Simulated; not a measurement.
# Ge₂H₄ (singlet): the correlation ladder at distance Ge1–Ge2 = 6.106 Å, cc-pVDZ, part 2 of 2

Gaussian basis; cc-pVDZ, core rule «outside noble gas», up to 28 orbitals frozen. Earlier steps stand in the parts before.

### Step 8. CCSDT(Q) on UHF

Input file in.yaml:

```yaml
crystal:
  periodic: [false, false, false]
  atoms:
    - {symbol: Ge, position_ang: [-0.130738, 0.000000, 3.050199]}
    - {symbol: Ge, position_ang: [0.130738, 0.000000, -3.050199]}
    - {symbol: H, position_ang: [0.393381, -1.257455, 3.766972]}
    - {symbol: H, position_ang: [0.393381, 1.257455, 3.766972]}
    - {symbol: H, position_ang: [-0.393381, -1.257455, -3.766972]}
    - {symbol: H, position_ang: [-0.393381, 1.257455, -3.766972]}
basis:
  gaussian: {orbitals: cc-pVDZ}
magnetization: {spin_polarized: true, initial_magnetization: 0}
correlation: {method: ccsdt_q, electrons: outside_noble_gas}
```

Run with:

```
$ dft run in.yaml --threads 1 --pin off --events-out ev --progress --plain --max-ram 2393MiB
```

The program printed (excerpt; [...] marks lines left out):

```text
Functional definition: HF
  name "HF"
  cite "Fock, Z. Phys. 61, 126 (1930) doi:10.1007/BF01340294"
  parent pbe
[...]
1430 factors; integrals over basis functions are off by at most 2.0e-7 eV
[...]
mean field -113005.67905197 eV, -4152.8821071596 hartree, gradient 1.9e-6 eV, S^2 0.959573; 10 other end points of the search recorded, 0 dependent functions left out
determinant -113005.67905197 eV, -4152.8821071596 hartree, with singles and doubles -113011.27277076 eV, -4153.0876725335 hartree
determinant -113005.67817392 eV, -4152.8820748917 hartree, with singles and doubles -113011.27348331 eV, -4153.0876987191 hartree
determinant -113004.93428114 eV, -4152.8547373364 hartree, with singles and doubles -113009.84702480 eV, -4153.0352773357 hartree
determinant -113004.44864466 eV, -4152.8368905249 hartree, with singles and doubles -113010.16154170 eV, -4153.0468356187 hartree
[...]
determinant -113005.54035320 eV, -4152.8770100739 hartree, with singles and doubles -113011.26715781 eV, -4153.0874662614 hartree
determinant -113005.54035320 eV, -4152.8770100739 hartree, with singles and doubles -113011.32274508 eV, -4153.0895090558 hartree
determinant -113005.40357726 eV, -4152.8719836506 hartree, with singles and doubles -113011.33603621 eV, -4153.0899974957 hartree
28 core orbitals not correlated: weight in the atoms' cores, before any rotation towards them, 0.999 or more for the frozen orbitals, at most 0.000 for the correlated occupied ones
reference -113005.54035321 eV, -4152.8770100739 hartree; 6, 6 occupied and 40, 40 virtual orbitals, 1430 factors
second order -4.27822939 eV of doubles, -0.00000000 eV of singles
cycle   1  -5.21091483 eV  change   -9.3e-1 eV  update   8.7e-2
[...]
cycle  27  -5.92749739 eV  change   -1.1e-6 eV  update   8.5e-7
perturbative correction -0.00468000 eV, -0.0001719868 hartree
Total energy: -113011.47253059 eV, -4153.0950135719 hartree
```

It took 1.9 min on 1 thread of Arm Neoverse V1, shared host; peak memory 0.64 GiB.

From the report: ⟨S²⟩ of the determinant 0.477 (pure singlet: 0.00); correlation -5.9322 eV; T1 0.093; largest double amplitude 0.15.

### Step 9. CASSCF and MRCISD+Q, 2 electrons in 2 orbitals

in.yaml, as its differences from that of step 8:

```diff
@@ -11,3 +11,2 @@
   gaussian: {orbitals: cc-pVDZ}
-magnetization: {spin_polarized: true, initial_magnetization: 0}
-correlation: {method: ccsdt_q, electrons: outside_noble_gas}
+correlation: {method: fic_mrcisd_q, electrons: outside_noble_gas, active_space: {window: {electrons: 2, orbitals: 2}}}
```

The command is unchanged.

The program printed (excerpt; [...] marks lines left out):

```text
Functional definition: HF
  name "HF"
  cite "Fock, Z. Phys. 61, 126 (1930) doi:10.1007/BF01340294"
  parent pbe
[...]
826 factors; integrals over basis functions are off by at most 1.1e-3 eV
[...]
mean field -113005.40343917 eV, -4152.8719785759 hartree, gradient 1.5e-6 eV, S^2 0.000000; 0 other end points of the search recorded, 0 dependent functions left out; unrestricted orbitals would lower it
reference -113005.40343917 eV, -4152.8719785759 hartree; 34, 34 occupied and 40, 40 virtual orbitals, 826 factors
state -113005.88545335 eV, -4152.8896922703 hartree
contracted CI cycle   1: correlation 0.00000000 eV, 0.0000000000 hartree, residual 1.63e1 eV
contracted CI cycle   2: correlation -4.84114369 eV, -0.1779087490 hartree, residual 2.37e0 eV
contracted CI cycle   3: correlation -4.96634514 eV, -0.1825098176 hartree, residual 6.74e-1 eV
contracted CI cycle   4: correlation -4.97703764 eV, -0.1829027596 hartree, residual 2.03e-1 eV
contracted CI cycle   5: correlation -4.97798681 eV, -0.1829376411 hartree, residual 6.01e-2 eV
contracted CI cycle   6: correlation -4.97806762 eV, -0.1829406107 hartree, residual 2.00e-2 eV
contracted CI cycle   7: correlation -4.97807759 eV, -0.1829409770 hartree, residual 6.94e-3 eV
contracted CI cycle   8: correlation -4.97807882 eV, -0.1829410225 hartree, residual 2.63e-3 eV
contracted CI cycle   9: correlation -4.97807900 eV, -0.1829410289 hartree, residual 1.08e-3 eV
state -113005.88545335 eV, -4152.8896922703 hartree; corrected -113011.45103082 eV, -4153.0942234698 hartree
Total energy: -113011.45103082 eV, -4153.0942234698 hartree
```

It took 9 s on 1 thread of Arm Neoverse V1, shared host.

From the report: 4 determinants; active occupations 1.92, 0.08.

### Step 10. CASSCF and NEVPT2, 2 electrons in 2 orbitals

in.yaml, as its differences from that of step 9:

```diff
@@ -11,2 +11,2 @@
   gaussian: {orbitals: cc-pVDZ}
-correlation: {method: fic_mrcisd_q, electrons: outside_noble_gas, active_space: {window: {electrons: 2, orbitals: 2}}}
+correlation: {method: sc_nevpt2, electrons: outside_noble_gas, active_space: {window: {electrons: 2, orbitals: 2}}}
```

Launched as before.

The program printed:

```text
Functional definition: HF
  name "HF"
  cite "Fock, Z. Phys. 61, 126 (1930) doi:10.1007/BF01340294"
  parent pbe
  exchange = exact_x
  correlation = 0
826 factors; integrals over basis functions are off by at most 1.1e-3 eV
mean field evaluation 1: about -113004.8672 eV, gradient 9.6e0 eV
mean field evaluation 2: about -113004.8710 eV, gradient 9.6e0 eV
mean field evaluation 4: about -113005.4019 eV, gradient 5.9e-1 eV
mean field evaluation 8: about -113005.4034 eV, gradient 1.4e-6 eV
mean field -113005.40343917 eV, -4152.8719785759 hartree, gradient 1.5e-6 eV, S^2 0.000000; 0 other end points of the search recorded, 0 dependent functions left out; unrestricted orbitals would lower it
reference -113005.40343917 eV, -4152.8719785759 hartree; 34, 34 occupied and 40, 40 virtual orbitals, 826 factors
state -113005.88545335 eV, -4152.8896922703 hartree
state -113005.88545335 eV, -4152.8896922703 hartree; corrected -113009.99942306 eV, -4153.0408778688 hartree
Total energy: -113009.99942306 eV, -4153.0408778688 hartree
```

It took 8.5 s on 1 thread of Arm Neoverse V1, shared host.

From the report: 4 determinants; active occupations 1.92, 0.08.

### Step 11. CASSCF and MRCISD+Q, 8 electrons in 8 orbitals

in.yaml, as its differences from that of step 10:

```diff
@@ -11,2 +11,2 @@
   gaussian: {orbitals: cc-pVDZ}
-correlation: {method: sc_nevpt2, electrons: outside_noble_gas, active_space: {window: {electrons: 2, orbitals: 2}}}
+correlation: {method: fic_mrcisd_q, electrons: outside_noble_gas, active_space: {window: {electrons: 8, orbitals: 8}}}
```

The command is unchanged.

The program printed (excerpt; [...] marks lines left out):

```text
Functional definition: HF
  name "HF"
  cite "Fock, Z. Phys. 61, 126 (1930) doi:10.1007/BF01340294"
  parent pbe
[...]
826 factors; integrals over basis functions are off by at most 1.1e-3 eV
[...]
mean field -113005.40343917 eV, -4152.8719785759 hartree, gradient 1.5e-6 eV, S^2 0.000000; 0 other end points of the search recorded, 0 dependent functions left out; unrestricted orbitals would lower it
reference -113005.40343917 eV, -4152.8719785759 hartree; 34, 34 occupied and 40, 40 virtual orbitals, 826 factors
state -113007.19290264 eV, -4152.9377401456 hartree
contracted CI cycle   1: correlation 0.00000000 eV, 0.0000000000 hartree, residual 1.47e1 eV
contracted CI cycle   2: correlation -3.77447950 eV, -0.1387095632 hartree, residual 2.72e0 eV
contracted CI cycle   3: correlation -3.91923678 eV, -0.1440292951 hartree, residual 7.19e-1 eV
contracted CI cycle   4: correlation -3.93016713 eV, -0.1444309779 hartree, residual 2.19e-1 eV
[...]
contracted CI cycle   5: correlation -4.01984588 eV, -0.1477266113 hartree, residual 2.02e-1 eV
contracted CI cycle   6: correlation -4.02097286 eV, -0.1477680270 hartree, residual 1.07e-1 eV
contracted CI cycle   7: correlation -4.02127606 eV, -0.1477791694 hartree, residual 5.65e-2 eV
contracted CI cycle   8: correlation -4.02134794 eV, -0.1477818108 hartree, residual 2.62e-2 eV
contracted CI cycle   9: correlation -4.02136142 eV, -0.1477823064 hartree, residual 9.80e-3 eV
contracted CI cycle  10: correlation -4.02136334 eV, -0.1477823770 hartree, residual 3.61e-3 eV
contracted CI cycle  11: correlation -4.02136360 eV, -0.1477823865 hartree, residual 1.31e-3 eV
state -113007.06337009 eV, -4152.9329799121 hartree; corrected -113011.47925431 eV, -4153.0952606639 hartree
state -113006.97509801 eV, -4152.9297359731 hartree; corrected -113011.48439846 eV, -4153.0954497080 hartree
WARN: the results are in doubt because another end's mean lies 0.218 eV lower, and its corrected mean 0.021 eV higher
Total energy: -113011.48439846 eV, -4153.0954497080 hartree
In doubt: another end's mean lies 0.218 eV lower, and its corrected mean 0.021 eV higher
```

Run time: 44 s. Hardware: 1 thread of Arm Neoverse V1, shared host; peak memory 0.38 GiB.

From the report: 1,252 determinants; active occupations 1.98, 1.98, 1.97, 1.97, 0.03, 0.03, 0.02, 0.02. The program marks this result as in doubt; its last lines say why.

### Step 12. CASSCF and NEVPT2, 8 electrons in 8 orbitals

in.yaml, as its differences from that of step 11:

```diff
@@ -11,2 +11,2 @@
   gaussian: {orbitals: cc-pVDZ}
-correlation: {method: fic_mrcisd_q, electrons: outside_noble_gas, active_space: {window: {electrons: 8, orbitals: 8}}}
+correlation: {method: sc_nevpt2, electrons: outside_noble_gas, active_space: {window: {electrons: 8, orbitals: 8}}}
```

Launched as before.

The program printed (excerpt; [...] marks lines left out):

```text
Functional definition: HF
  name "HF"
  cite "Fock, Z. Phys. 61, 126 (1930) doi:10.1007/BF01340294"
  parent pbe
[...]
826 factors; integrals over basis functions are off by at most 1.1e-3 eV
[...]
mean field -113005.40343917 eV, -4152.8719785759 hartree, gradient 1.5e-6 eV, S^2 0.000000; 0 other end points of the search recorded, 0 dependent functions left out; unrestricted orbitals would lower it
reference -113005.40343917 eV, -4152.8719785759 hartree; 34, 34 occupied and 40, 40 virtual orbitals, 826 factors
state -113007.19290264 eV, -4152.9377401456 hartree
state -113007.19290264 eV, -4152.9377401456 hartree; corrected -113010.24341509 eV, -4153.0498444105 hartree
state -113006.97509801 eV, -4152.9297359731 hartree
state -113006.97509801 eV, -4152.9297359731 hartree; corrected -113010.00277717 eV, -4153.0410011298 hartree
state -113007.19290264 eV, -4152.9377401456 hartree; corrected -113010.24341509 eV, -4153.0498444105 hartree
state -113007.06337009 eV, -4152.9329799121 hartree
state -113007.06337009 eV, -4152.9329799121 hartree; corrected -113010.08729638 eV, -4153.0441071537 hartree
state -113007.19290264 eV, -4152.9377401456 hartree; corrected -113010.24341509 eV, -4153.0498444105 hartree
[...]
Total energy: -113010.24341509 eV, -4153.0498444105 hartree
```

Wall time 37 s (1 thread of Arm Neoverse V1, shared host).

From the report: 2,500 determinants; active occupations 1.98, 1.97, 1.92, 1.92, 0.08, 0.07, 0.03, 0.02.

### Step 13. The ladder

The yardstick is RCCSDT(Q), where the cluster series has nearly closed. Rows without a time come out of other runs: HF, MP2 and CCSD of CCSD(T), CCSDT of CCSDT(Q), CASSCF and MRCISD of the multireference runs. The times of RCCSD(T), UCCSD(T) include forces.

Differences are taken before rounding.

```tsv
method	energy from the lowest RHF (kcal/mol)	from RCCSDT(Q) (kcal/mol)	time
RHF	0.00	+140.04	
RMP2	-103.98	+36.05	
UMP2	-101.81	+38.22	
CISD	-122.89	+17.14	2.5 s
RCCSD	-136.81	+3.22	
UCCSD	-136.50	+3.54	
RCCSD(T)	-139.28	+0.76	4.5 s
UCCSD(T)	-139.02	+1.01	39 s
BCCD(T)	-139.28	+0.76	2.3 s
RCCSDT	-139.93	+0.10	
UCCSDT	-139.85	+0.19	
RCCSDT(Q)	-140.04	0	22 s
UCCSDT(Q)	-139.96	+0.08	1.9 min
CASSCF pair	-11.12	+128.92	
NEVPT2 pair	-105.99	+34.05	8.5 s
MRCISD pair	-125.91	+14.12	
MRCISD+Q pair	-139.46	+0.57	9 s
CASSCF frontier	-41.27	+98.77	
NEVPT2 frontier	-111.61	+28.42	37 s
```

Among the levels timed on like hardware and quicker than the yardstick, those that no quicker one beats, quickest first: BCCD(T) (2.3 s, +0.76 kcal/mol); MRCISD+Q pair (9 s, +0.57 kcal/mol).

Not comparable, so not listed: CASSCF and MRCISD+Q, 8 electrons in 8 orbitals (they don't share determinant, frozen orbitals or solution with the rows shown, or repeat one).

Left out of the table: UHF (another determinant or state than the rows shown).

The program flags UCCSD(T) as in doubt (see the logs), so those rows may rest on another solution; read them beside their warnings.

### Step 14. Results

The summary covers parts 1 to 2.

| quantity | value |
| --- | --- |
| RCCSDT(Q) below the RHF energy | -6.0725 eV |
| RMP2 from RCCSDT(Q) | +36.05 kcal/mol |
| UMP2 from RCCSDT(Q) | +38.22 kcal/mol |
| RCCSD from RCCSDT(Q) | +3.22 kcal/mol |
| RCCSD(T) from RCCSDT(Q) | +0.76 kcal/mol |
| UCCSD(T) from RCCSDT(Q) | +1.01 kcal/mol |
| UCCSDT(Q) from RCCSDT(Q) | +0.08 kcal/mol |
| NEVPT2 pair from RCCSDT(Q) | +34.05 kcal/mol |
| MRCISD+Q pair from RCCSDT(Q) | +0.57 kcal/mol |
| NEVPT2 frontier from RCCSDT(Q) | +28.42 kcal/mol |
| levels within 1 kcal/mol (43 meV) | RCCSD(T), BCCD(T), RCCSDT, UCCSDT, UCCSDT(Q), MRCISD+Q pair |
| T1 diagnostic | 0.012 |

In words: RCCSD(T) lands +0.76 kcal/mol from the yardstick (0.5 % of the correlation energy). Of the multireference levels listed MRCISD+Q pair comes nearest in total energy (+0.57 kcal/mol), which doesn't show that its space is the better one. Coupled cluster took another determinant than the lowest Hartree-Fock one. These misses are within one basis, not against nature.

MRCISD+Q pair reaches 0.57 kcal/mol from the reference in 9 s, where RCCSDT(Q) took 22 s; the quickest level in the cost chart, BCCD(T), takes 2.3 s and misses by 0.76 kcal/mol.
